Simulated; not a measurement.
# Mn²⁺ in [Ar] 3d5: an all-electron calculation

Aim: the levels, the sizes of the orbitals and the parts of the energy of the manganese ion Mn2+.

Method: non-relativistic Kohn-Sham, LDA (Slater exchange, Perdew-Zunger correlation), spin-polarised, spherical densities, point nucleus; open shells are filled with parallel spins first. Code: a radial shooting solver on a logarithmic mesh, Libxc functionals.

## (1) What is computed

```
element       : manganese (Z = 25)
charge        : +2
electrons     : 23
configuration : [Ar] 3d5
```

The outer shells:

Mn²⁺
```
[Ar] core
3d [↑ ][↑ ][↑ ][↑ ][↑ ]
```

## (2) Self-consistent calculation

Settings of this run:

```text
Z 25
configuration [Ar] 3d5
relativity non-relativistic
functional lda,pz
spin polarised
nucleus point
```

What does the calculation give?

As calculated:

| quantity | value |
| --- | --- |
| total energy | -1147.74757 hartree |
| exchange-correlation share of it | 4.29 % |
| −T/E | 0.9988 |
| highest occupied level | 3d up, -26.178 eV |
| most extended occupied level | 3d up, <r> = 1.12 bohr |
| radius at density 0.001 e/bohr³ | 3.04 bohr |
| maxima of the radial density | 3 |
| ionisation energy, NIST | 33.67 (exp.) eV |

**Reading.** 3 principal shells are occupied and 3 maxima appear in the radial density. −T/E = 0.9988, near the virial value of 1. Minus the highest eigenvalue, 26.178 eV, is 78 % of the tabulated ionisation energy (33.67 eV); the potential of a semilocal functional falls off too fast, so its top eigenvalue is too shallow. Open shells are spherical and high-spin; term and fine-structure splittings are not resolved.

**Sources of the measured values.**

From NIST: ionisation energy of Mn²⁺ 33.668 ± 0.012 eV.

Cost: the run behind this took 0.12 s of wall time on one thread (processor not recorded).
